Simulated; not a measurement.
# AsHSe (triplet): PBE, BLYP, r2SCAN, B97M-V, PBE0, B3LYP over vertical spin and charge gaps, def2-QZVPP

Aim: run AsHSe (triplet) with these functionals over vertical spin and charge gaps, and hold them against the top wave-function level at the same points.

Method: def2-QZVPP, all electrons in the functionals; program: unnamed code, Gaussian basis.

Plan: PBE, BLYP, r2SCAN, B97M-V, PBE0, B3LYP, at charge 0, triplet; charge 0, singlet; charge 0, quintet; charge 1, doublet; charge 1, quartet.

10 further runs of the same task are left out: 10 set aside as unsound or not needed.

### 1 The system

The geometry is a PBE0/def2-TZVP stationary point (not a proven minimum). No spin-orbit coupling is included. The filled d shell of As, Se may be among the frozen orbitals whatever the setting's name suggests; the logs give the count.

3 atoms, charge 0, spin multiplicity 3.

Atoms are counted from 1 here; the program's logs count them from 0.

Bond lengths: As1–Se2 2.341 Å, Se2–H3 1.472 Å. Angles: As1–Se2–H3 94.4°.

No dispersion term is added; B97M-V holds VV10 nonlocal correlation. B3LYP takes the VWN-RPA correlation.

The geometry shown and the zero of energy belong to the point charge 0, triplet. The yardstick, RCCSD(T), and other wave-function levels (R restricted, U unrestricted, valence and pair active spaces) come from earlier runs.

### 2 PBE, charge 0, triplet

in.yaml

```yaml
crystal:
  periodic: [false, false, false]
  atoms:
    - {symbol: As, position_ang: [0.000000, -0.457057, 1.607567]}
    - {symbol: Se, position_ang: [0.000000, -0.503978, -0.732940]}
    - {symbol: H, position_ang: [0.000000, 0.961036, -0.874627]}
basis:
  gaussian: {orbitals: "def2-QZVPP.json"}
magnetization: {spin_polarized: true, initial_magnetization: 2}
hamiltonian: {xc: {name: PBE}}
output: {orbitals: {seedname: orbitals}}
```

On the command line:

```
> dft run in.yaml --threads 1 --pin off --events-out ev --progress --plain --max-ram 2393MiB
```

Log, cut to the lines that bear on the results:

```text
Functional definition: PBE
  name "PBE"
  cite "Perdew, Burke & Ernzerhof, Phys. Rev. Lett. 77, 3865 (1996) doi:10.1103/PhysRevLett.77.3865"
  parent pbe
[...]
1049 factors; their error is unknown
[...]
mean field -126190.64155874 eV, -4637.4205421947 hartree, gradient 6.7e-5 eV, S^2 2.004434; 0 other end points of the search recorded, 0 dependent functions left out
reference -126190.64159138 eV, -4637.4205433944 hartree; 35, 33 occupied and 173, 175 virtual orbitals, 1049 factors
Total energy: -126190.64159138 eV, -4637.4205433944 hartree
```

It took 4.9 s on 1 thread of Intel Xeon Platinum 8375C at 2.90GHz, shared host; peak memory 0.29 GiB.

From the report: ⟨S²⟩ of the determinant 2.004 (pure triplet: 2.00).

### 3 PBE, charge 0, singlet

Edit in.yaml of step 2 so:

```diff
@@ -8,3 +8,3 @@
   gaussian: {orbitals: "def2-QZVPP.json"}
-magnetization: {spin_polarized: true, initial_magnetization: 2}
+magnetization: {spin_polarized: true, initial_magnetization: 0}
 hamiltonian: {xc: {name: PBE}}
```

Same command.

Log, cut to the lines that bear on the results:

```text
Functional definition: PBE
  name "PBE"
  cite "Perdew, Burke & Ernzerhof, Phys. Rev. Lett. 77, 3865 (1996) doi:10.1103/PhysRevLett.77.3865"
  parent pbe
[...]
1049 factors; their error is unknown
[...]
mean field -126190.49155611 eV, -4637.4150296996 hartree, gradient 3.5e-6 eV, S^2 0.846695; 11 other end points of the search recorded, 0 dependent functions left out
reference -126190.49158752 eV, -4637.4150308540 hartree; 34, 34 occupied and 174, 174 virtual orbitals, 1049 factors
Total energy: -126190.49158752 eV, -4637.4150308540 hartree
```

Run time: 31 s. Hardware: 1 thread of Intel Xeon Platinum 8375C at 2.90GHz, shared host; peak memory 0.55 GiB.

From the report: ⟨S²⟩ of the determinant 0.847 (pure singlet: 0.00). The determinant is far from a pure spin state, so its energy mixes those of several spin states (harmless only where they are near-degenerate, as at dissociation).

From charge 0, triplet: +0.150 eV.

### 4 PBE, charge 0, quintet

Edit in.yaml of step 3 so:

```diff
@@ -8,3 +8,3 @@
   gaussian: {orbitals: "def2-QZVPP.json"}
-magnetization: {spin_polarized: true, initial_magnetization: 0}
+magnetization: {spin_polarized: true, initial_magnetization: 4}
 hamiltonian: {xc: {name: PBE}}
```

Launched as before.

Log, cut to the lines that bear on the results:

```text
Functional definition: PBE
  name "PBE"
  cite "Perdew, Burke & Ernzerhof, Phys. Rev. Lett. 77, 3865 (1996) doi:10.1103/PhysRevLett.77.3865"
  parent pbe
[...]
1049 factors; their error is unknown
[...]
mean field -126185.93822918 eV, -4637.2476980216 hartree, gradient 7.3e-6 eV, S^2 6.004121; 8 other end points of the search recorded, 0 dependent functions left out
reference -126185.93826378 eV, -4637.2476992928 hartree; 36, 32 occupied and 172, 176 virtual orbitals, 1049 factors
Total energy: -126185.93826378 eV, -4637.2476992928 hartree
```

It took 25 s on 1 thread of Intel Xeon Platinum 8375C at 2.90GHz, shared host; peak memory 0.55 GiB.

From the report: ⟨S²⟩ of the determinant 6.004 (pure quintet: 6.00).

From charge 0, triplet: +4.703 eV.

### 5 PBE, charge 1, doublet

Edit in.yaml of step 4 so:

```diff
@@ -8,3 +8,4 @@
   gaussian: {orbitals: "def2-QZVPP.json"}
-magnetization: {spin_polarized: true, initial_magnetization: 4}
+total_charge: 1
+magnetization: {spin_polarized: true, initial_magnetization: 1}
 hamiltonian: {xc: {name: PBE}}
```

Launched as before.

Log, cut to the lines that bear on the results:

```text
Functional definition: PBE
  name "PBE"
  cite "Perdew, Burke & Ernzerhof, Phys. Rev. Lett. 77, 3865 (1996) doi:10.1103/PhysRevLett.77.3865"
  parent pbe
[...]
1049 factors; their error is unknown
[...]
mean field -126182.66102947 eV, -4637.1272631536 hartree, gradient 2.7e-5 eV, S^2 0.777463; 7 other end points of the search recorded, 0 dependent functions left out
reference -126182.66106515 eV, -4637.1272644648 hartree; 34, 33 occupied and 174, 175 virtual orbitals, 1049 factors
Total energy: -126182.66106515 eV, -4637.1272644648 hartree
```

Run time: 13 s. Hardware: 1 thread of Intel Xeon Platinum 8375C at 2.90GHz, shared host; peak memory 0.46 GiB.

From the report: ⟨S²⟩ of the determinant 0.777 (pure doublet: 0.75).

From charge 0, triplet: +7.981 eV.

### 6 PBE, charge 1, quartet

Edit in.yaml of step 5 so:

```diff
@@ -9,3 +9,3 @@
 total_charge: 1
-magnetization: {spin_polarized: true, initial_magnetization: 1}
+magnetization: {spin_polarized: true, initial_magnetization: 3}
 hamiltonian: {xc: {name: PBE}}
```

The command is unchanged.

Log, cut to the lines that bear on the results:

```text
Functional definition: PBE
  name "PBE"
  cite "Perdew, Burke & Ernzerhof, Phys. Rev. Lett. 77, 3865 (1996) doi:10.1103/PhysRevLett.77.3865"
  parent pbe
[...]
1049 factors; their error is unknown
[...]
mean field -126180.79148652 eV, -4637.0585587172 hartree, gradient 3.3e-5 eV, S^2 3.755965; 4 other end points of the search recorded, 0 dependent functions left out
reference -126180.79152502 eV, -4637.0585601321 hartree; 35, 32 occupied and 173, 176 virtual orbitals, 1049 factors
Total energy: -126180.79152502 eV, -4637.0585601321 hartree
```

Wall time 12 s (1 thread of Intel Xeon Platinum 8375C at 2.90GHz, shared host); peak memory 0.47 GiB.

From the report: ⟨S²⟩ of the determinant 3.756 (pure quartet: 3.75).

From charge 0, triplet: +9.850 eV.

### 7 BLYP, charge 0, triplet

Edit in.yaml of step 6 so:

```diff
@@ -8,5 +8,3 @@
   gaussian: {orbitals: "def2-QZVPP.json"}
-total_charge: 1
-magnetization: {spin_polarized: true, initial_magnetization: 3}
-hamiltonian: {xc: {name: PBE}}
-output: {orbitals: {seedname: orbitals}}
+magnetization: {spin_polarized: true, initial_magnetization: 2}
+hamiltonian: {xc: {name: BLYP}}
```

Same command.

Log, cut to the lines that bear on the results:

```text
Functional definition: BLYP
  name "BLYP"
  cite "Becke, Phys. Rev. A 38, 3098 (1988) doi:10.1103/PhysRevA.38.3098"
  cite "Lee, Yang & Parr, Phys. Rev. B 37, 785 (1988) doi:10.1103/PhysRevB.37.785"
[...]
1049 factors; their error is unknown
[...]
mean field -126212.01158200 eV, -4638.2058760645 hartree, gradient 6.2e-5 eV, S^2 2.003167; 0 other end points of the search recorded, 0 dependent functions left out
reference -126212.01184305 eV, -4638.2058856580 hartree; 35, 33 occupied and 173, 175 virtual orbitals, 1049 factors
Total energy: -126212.01184305 eV, -4638.2058856580 hartree
```

Run time: 4.7 s. Hardware: 1 thread of Intel Xeon Platinum 8375C at 2.90GHz, shared host; peak memory 0.29 GiB.

From the report: ⟨S²⟩ of the determinant 2.003 (pure triplet: 2.00).

### 8 BLYP, charge 0, singlet

Edit in.yaml of step 7 so:

```diff
@@ -8,3 +8,3 @@
   gaussian: {orbitals: "def2-QZVPP.json"}
-magnetization: {spin_polarized: true, initial_magnetization: 2}
+magnetization: {spin_polarized: true, initial_magnetization: 0}
 hamiltonian: {xc: {name: BLYP}}
```

Same command.

Log, cut to the lines that bear on the results:

```text
Functional definition: BLYP
  name "BLYP"
  cite "Becke, Phys. Rev. A 38, 3098 (1988) doi:10.1103/PhysRevA.38.3098"
  cite "Lee, Yang & Parr, Phys. Rev. B 37, 785 (1988) doi:10.1103/PhysRevB.37.785"
[...]
1049 factors; their error is unknown
[...]
mean field -126211.93415117 eV, -4638.2030305337 hartree, gradient 1.2e-5 eV, S^2 0.820059; 11 other end points of the search recorded, 0 dependent functions left out
reference -126211.93441032 eV, -4638.2030400574 hartree; 34, 34 occupied and 174, 174 virtual orbitals, 1049 factors
Total energy: -126211.93441032 eV, -4638.2030400574 hartree
```

It took 33 s on 1 thread of Intel Xeon Platinum 8375C at 2.90GHz, shared host; peak memory 0.55 GiB.

From the report: ⟨S²⟩ of the determinant 0.820 (pure singlet: 0.00). The determinant is far from a pure spin state, so its energy mixes those of several spin states (harmless only where they are near-degenerate, as at dissociation).

From charge 0, triplet: +0.077 eV.

### 9 BLYP, charge 0, quintet

Edit in.yaml of step 8 so:

```diff
@@ -8,3 +8,3 @@
   gaussian: {orbitals: "def2-QZVPP.json"}
-magnetization: {spin_polarized: true, initial_magnetization: 0}
+magnetization: {spin_polarized: true, initial_magnetization: 4}
 hamiltonian: {xc: {name: BLYP}}
```

Same command.

Log, cut to the lines that bear on the results:

```text
Functional definition: BLYP
  name "BLYP"
  cite "Becke, Phys. Rev. A 38, 3098 (1988) doi:10.1103/PhysRevA.38.3098"
  cite "Lee, Yang & Parr, Phys. Rev. B 37, 785 (1988) doi:10.1103/PhysRevB.37.785"
[...]
1049 factors; their error is unknown
[...]
mean field -126207.18189707 eV, -4638.0283884168 hartree, gradient 7.3e-6 eV, S^2 6.002772; 8 other end points of the search recorded, 0 dependent functions left out
reference -126207.18216036 eV, -4638.0283980926 hartree; 36, 32 occupied and 172, 176 virtual orbitals, 1049 factors
Total energy: -126207.18216036 eV, -4638.0283980926 hartree
```

Wall time 26 s (1 thread of Intel Xeon Platinum 8375C at 2.90GHz, shared host); peak memory 0.54 GiB.

From the report: ⟨S²⟩ of the determinant 6.003 (pure quintet: 6.00).

From charge 0, triplet: +4.830 eV.

### 10 BLYP, charge 1, doublet

Edit in.yaml of step 9 so:

```diff
@@ -8,3 +8,4 @@
   gaussian: {orbitals: "def2-QZVPP.json"}
-magnetization: {spin_polarized: true, initial_magnetization: 4}
+total_charge: 1
+magnetization: {spin_polarized: true, initial_magnetization: 1}
 hamiltonian: {xc: {name: BLYP}}
```

Launched as before.

Log, cut to the lines that bear on the results:

```text
Functional definition: BLYP
  name "BLYP"
  cite "Becke, Phys. Rev. A 38, 3098 (1988) doi:10.1103/PhysRevA.38.3098"
  cite "Lee, Yang & Parr, Phys. Rev. B 37, 785 (1988) doi:10.1103/PhysRevB.37.785"
[...]
1049 factors; their error is unknown
[...]
mean field -126204.24190667 eV, -4637.9203457623 hartree, gradient 2.9e-5 eV, S^2 0.764084; 5 other end points of the search recorded, 0 dependent functions left out
reference -126204.24217649 eV, -4637.9203556782 hartree; 34, 33 occupied and 174, 175 virtual orbitals, 1049 factors
Total energy: -126204.24217649 eV, -4637.9203556782 hartree
```

Run time: 12 s. Hardware: 1 thread of Intel Xeon Platinum 8375C at 2.90GHz, shared host; peak memory 0.47 GiB.

From the report: ⟨S²⟩ of the determinant 0.764 (pure doublet: 0.75).

From charge 0, triplet: +7.770 eV.

### 11 BLYP, charge 1, quartet

Edit in.yaml of step 10 so:

```diff
@@ -9,3 +9,3 @@
 total_charge: 1
-magnetization: {spin_polarized: true, initial_magnetization: 1}
+magnetization: {spin_polarized: true, initial_magnetization: 3}
 hamiltonian: {xc: {name: BLYP}}
```

Same command.

Log, cut to the lines that bear on the results:

```text
Functional definition: BLYP
  name "BLYP"
  cite "Becke, Phys. Rev. A 38, 3098 (1988) doi:10.1103/PhysRevA.38.3098"
  cite "Lee, Yang & Parr, Phys. Rev. B 37, 785 (1988) doi:10.1103/PhysRevB.37.785"
[...]
1049 factors; their error is unknown
[...]
mean field -126202.24160706 eV, -4637.8468361077 hartree, gradient 1.2e-5 eV, S^2 3.754013; 4 other end points of the search recorded, 0 dependent functions left out
reference -126202.24188048 eV, -4637.8468461556 hartree; 35, 32 occupied and 173, 176 virtual orbitals, 1049 factors
Total energy: -126202.24188048 eV, -4637.8468461556 hartree
```

It took 12 s on 1 thread of Intel Xeon Platinum 8375C at 2.90GHz, shared host; peak memory 0.47 GiB.

From the report: ⟨S²⟩ of the determinant 3.754 (pure quartet: 3.75).

From charge 0, triplet: +9.770 eV.

### 12 r2SCAN, charge 0, triplet

Edit in.yaml of step 11 so:

```diff
@@ -8,4 +8,3 @@
   gaussian: {orbitals: "def2-QZVPP.json"}
-total_charge: 1
-magnetization: {spin_polarized: true, initial_magnetization: 3}
-hamiltonian: {xc: {name: BLYP}}
+magnetization: {spin_polarized: true, initial_magnetization: 2}
+hamiltonian: {xc: {name: r2SCAN}}
```

Launched as before.

Log, cut to the lines that bear on the results:

```text
Functional definition: r2SCAN
  name "r2SCAN"
  cite "Furness, Kaplan, Ning, Perdew & Sun, J. Phys. Chem. Lett. 11, 8208 (2020) doi:10.1021/acs.jpclett.0c02405"
  cite "Furness, Kaplan, Ning, Perdew & Sun, J. Phys. Chem. Lett. 11, 9248 (2020) doi:10.1021/acs.jpclett.0c03077"
  parent r2scan
[...]
1049 factors; their error is unknown
[...]
mean field -126208.88239302 eV, -4638.0908804904 hartree, gradient 4.0e-5 eV, S^2 2.009066; 0 other end points of the search recorded, 0 dependent functions left out
reference -126208.88240611 eV, -4638.0908809714 hartree; 35, 33 occupied and 173, 175 virtual orbitals, 1049 factors
Total energy: -126208.88240611 eV, -4638.0908809714 hartree
```

Wall time 10 s (1 thread of Intel Xeon Platinum 8375C at 2.90GHz, shared host); peak memory 0.32 GiB.

From the report: ⟨S²⟩ of the determinant 2.009 (pure triplet: 2.00).

### 13 r2SCAN, charge 0, singlet

Edit in.yaml of step 12 so:

```diff
@@ -8,3 +8,3 @@
   gaussian: {orbitals: "def2-QZVPP.json"}
-magnetization: {spin_polarized: true, initial_magnetization: 2}
+magnetization: {spin_polarized: true, initial_magnetization: 0}
 hamiltonian: {xc: {name: r2SCAN}}
```

Launched as before.

Log, cut to the lines that bear on the results:

```text
Functional definition: r2SCAN
  name "r2SCAN"
  cite "Furness, Kaplan, Ning, Perdew & Sun, J. Phys. Chem. Lett. 11, 8208 (2020) doi:10.1021/acs.jpclett.0c02405"
  cite "Furness, Kaplan, Ning, Perdew & Sun, J. Phys. Chem. Lett. 11, 9248 (2020) doi:10.1021/acs.jpclett.0c03077"
  parent r2scan
[...]
1049 factors; their error is unknown
[...]
mean field -126208.70030261 eV, -4638.0841887912 hartree, gradient 6.2e-6 eV, S^2 0.916755; 10 other end points of the search recorded, 0 dependent functions left out
reference -126208.70031551 eV, -4638.0841892654 hartree; 34, 34 occupied and 174, 174 virtual orbitals, 1049 factors
Total energy: -126208.70031551 eV, -4638.0841892654 hartree
```

It took 68 s on 1 thread of Intel Xeon Platinum 8375C at 2.90GHz, shared host; peak memory 0.6 GiB.

From the report: ⟨S²⟩ of the determinant 0.917 (pure singlet: 0.00). The determinant is far from a pure spin state, so its energy mixes those of several spin states (harmless only where they are near-degenerate, as at dissociation).

From charge 0, triplet: +0.182 eV.

### 14 r2SCAN, charge 0, quintet

Edit in.yaml of step 13 so:

```diff
@@ -8,3 +8,3 @@
   gaussian: {orbitals: "def2-QZVPP.json"}
-magnetization: {spin_polarized: true, initial_magnetization: 0}
+magnetization: {spin_polarized: true, initial_magnetization: 4}
 hamiltonian: {xc: {name: r2SCAN}}
```

Launched as before.

Log, cut to the lines that bear on the results:

```text
Functional definition: r2SCAN
  name "r2SCAN"
  cite "Furness, Kaplan, Ning, Perdew & Sun, J. Phys. Chem. Lett. 11, 8208 (2020) doi:10.1021/acs.jpclett.0c02405"
  cite "Furness, Kaplan, Ning, Perdew & Sun, J. Phys. Chem. Lett. 11, 9248 (2020) doi:10.1021/acs.jpclett.0c03077"
  parent r2scan
[...]
1049 factors; their error is unknown
[...]
mean field -126204.20794736 eV, -4637.9190977810 hartree, gradient 5.3e-6 eV, S^2 6.009142; 8 other end points of the search recorded, 0 dependent functions left out
reference -126204.20796040 eV, -4637.9190982602 hartree; 36, 32 occupied and 172, 176 virtual orbitals, 1049 factors
Total energy: -126204.20796040 eV, -4637.9190982602 hartree
```

It took 49 s on 1 thread of Intel Xeon Platinum 8375C at 2.90GHz, shared host; peak memory 0.6 GiB.

From the report: ⟨S²⟩ of the determinant 6.009 (pure quintet: 6.00).

From charge 0, triplet: +4.674 eV.

### 15 r2SCAN, charge 1, doublet

Edit in.yaml of step 14 so:

```diff
@@ -8,3 +8,4 @@
   gaussian: {orbitals: "def2-QZVPP.json"}
-magnetization: {spin_polarized: true, initial_magnetization: 4}
+total_charge: 1
+magnetization: {spin_polarized: true, initial_magnetization: 1}
 hamiltonian: {xc: {name: r2SCAN}}
```

Launched as before.

Log, cut to the lines that bear on the results:

```text
Functional definition: r2SCAN
  name "r2SCAN"
  cite "Furness, Kaplan, Ning, Perdew & Sun, J. Phys. Chem. Lett. 11, 8208 (2020) doi:10.1021/acs.jpclett.0c02405"
  cite "Furness, Kaplan, Ning, Perdew & Sun, J. Phys. Chem. Lett. 11, 9248 (2020) doi:10.1021/acs.jpclett.0c03077"
  parent r2scan
[...]
1049 factors; their error is unknown
[...]
mean field -126200.66566606 eV, -4637.7889213440 hartree, gradient 2.2e-5 eV, S^2 0.810684; 5 other end points of the search recorded, 0 dependent functions left out
reference -126200.66568031 eV, -4637.7889218678 hartree; 34, 33 occupied and 174, 175 virtual orbitals, 1049 factors
Total energy: -126200.66568031 eV, -4637.7889218678 hartree
```

Wall time 24 s (1 thread of Intel Xeon Platinum 8375C at 2.90GHz, shared host); peak memory 0.51 GiB.

From the report: ⟨S²⟩ of the determinant 0.811 (pure doublet: 0.75).

From charge 0, triplet: +8.217 eV.

### 16 r2SCAN, charge 1, quartet

Edit in.yaml of step 15 so:

```diff
@@ -9,3 +9,3 @@
 total_charge: 1
-magnetization: {spin_polarized: true, initial_magnetization: 1}
+magnetization: {spin_polarized: true, initial_magnetization: 3}
 hamiltonian: {xc: {name: r2SCAN}}
```

Launched as before.

Log, cut to the lines that bear on the results:

```text
Functional definition: r2SCAN
  name "r2SCAN"
  cite "Furness, Kaplan, Ning, Perdew & Sun, J. Phys. Chem. Lett. 11, 8208 (2020) doi:10.1021/acs.jpclett.0c02405"
  cite "Furness, Kaplan, Ning, Perdew & Sun, J. Phys. Chem. Lett. 11, 9248 (2020) doi:10.1021/acs.jpclett.0c03077"
  parent r2scan
[...]
1049 factors; their error is unknown
[...]
mean field -126199.02850518 eV, -4637.7287567914 hartree, gradient 2.8e-5 eV, S^2 3.763726; 4 other end points of the search recorded, 0 dependent functions left out
reference -126199.02851985 eV, -4637.7287573307 hartree; 35, 32 occupied and 173, 176 virtual orbitals, 1049 factors
Total energy: -126199.02851985 eV, -4637.7287573307 hartree
```

Wall time 24 s (1 thread of Intel Xeon Platinum 8375C at 2.90GHz, shared host); peak memory 0.52 GiB.

From the report: ⟨S²⟩ of the determinant 3.764 (pure quartet: 3.75).

From charge 0, triplet: +9.854 eV.

### 17 B97M-V, charge 0, triplet

Edit in.yaml of step 16 so:

```diff
@@ -8,4 +8,3 @@
   gaussian: {orbitals: "def2-QZVPP.json"}
-total_charge: 1
-magnetization: {spin_polarized: true, initial_magnetization: 3}
-hamiltonian: {xc: {name: r2SCAN}}
+magnetization: {spin_polarized: true, initial_magnetization: 2}
+hamiltonian: {xc: {name: B97M-V}}
```

The command is unchanged.

Log, cut to the lines that bear on the results:

```text
Functional definition: B97M-V
  name "B97M-V"
  cite "Mardirossian & Head-Gordon, J. Chem. Phys. 142, 074111 (2015) doi:10.1063/1.4907719"
  cite "Becke, J. Chem. Phys. 107, 8554 (1997) doi:10.1063/1.475007"
  cite "Vydrov & Van Voorhis, J. Chem. Phys. 133, 244103 (2010) doi:10.1063/1.3521275"
  # Of w^i u^j: cxij and so on, Table III.
[...]
  gx(w, u) = cx00 + cx01*u + cx02*u^2 + (cx10 + cx11*u)*w
[...]
      + integral(e_c_pw_mod_opposite_spin*gos(b97_w_opposite, b97_u_opposite)) + vv10(b, c)
1049 factors; their error is unknown
[...]
mean field -126186.01594642 eV, -4637.2505540773 hartree, gradient 7.6e-5 eV, S^2 2.007338; 0 other end points of the search recorded, 0 dependent functions left out
reference -126186.01599368 eV, -4637.2505558140 hartree; 35, 33 occupied and 173, 175 virtual orbitals, 1049 factors
Total energy: -126186.01599368 eV, -4637.2505558140 hartree
```

It took 17 s on 1 thread of Intel Xeon Platinum 8375C at 2.90GHz, shared host; peak memory 0.39 GiB.

From the report: ⟨S²⟩ of the determinant 2.007 (pure triplet: 2.00).

### 18 B97M-V, charge 0, singlet

Edit in.yaml of step 17 so:

```diff
@@ -8,3 +8,3 @@
   gaussian: {orbitals: "def2-QZVPP.json"}
-magnetization: {spin_polarized: true, initial_magnetization: 2}
+magnetization: {spin_polarized: true, initial_magnetization: 0}
 hamiltonian: {xc: {name: B97M-V}}
```

Launched as before.

Log, cut to the lines that bear on the results:

```text
Functional definition: B97M-V
  name "B97M-V"
  cite "Mardirossian & Head-Gordon, J. Chem. Phys. 142, 074111 (2015) doi:10.1063/1.4907719"
  cite "Becke, J. Chem. Phys. 107, 8554 (1997) doi:10.1063/1.475007"
  cite "Vydrov & Van Voorhis, J. Chem. Phys. 133, 244103 (2010) doi:10.1063/1.3521275"
  # Of w^i u^j: cxij and so on, Table III.
[...]
  gx(w, u) = cx00 + cx01*u + cx02*u^2 + (cx10 + cx11*u)*w
[...]
      + integral(e_c_pw_mod_opposite_spin*gos(b97_w_opposite, b97_u_opposite)) + vv10(b, c)
1049 factors; their error is unknown
[...]
mean field -126185.83425539 eV, -4637.2438770552 hartree, gradient 4.8e-6 eV, S^2 0.857677; 10 other end points of the search recorded, 0 dependent functions left out
reference -126185.83430129 eV, -4637.2438787419 hartree; 34, 34 occupied and 174, 174 virtual orbitals, 1049 factors
Total energy: -126185.83430129 eV, -4637.2438787419 hartree
```

Run time: 2.1 min. Hardware: 1 thread of Intel Xeon Platinum 8375C at 2.90GHz, shared host; peak memory 0.7 GiB.

From the report: ⟨S²⟩ of the determinant 0.858 (pure singlet: 0.00). The determinant is far from a pure spin state, so its energy mixes those of several spin states (harmless only where they are near-degenerate, as at dissociation).

From charge 0, triplet: +0.182 eV.

(Part 1 of 2 ends here.)
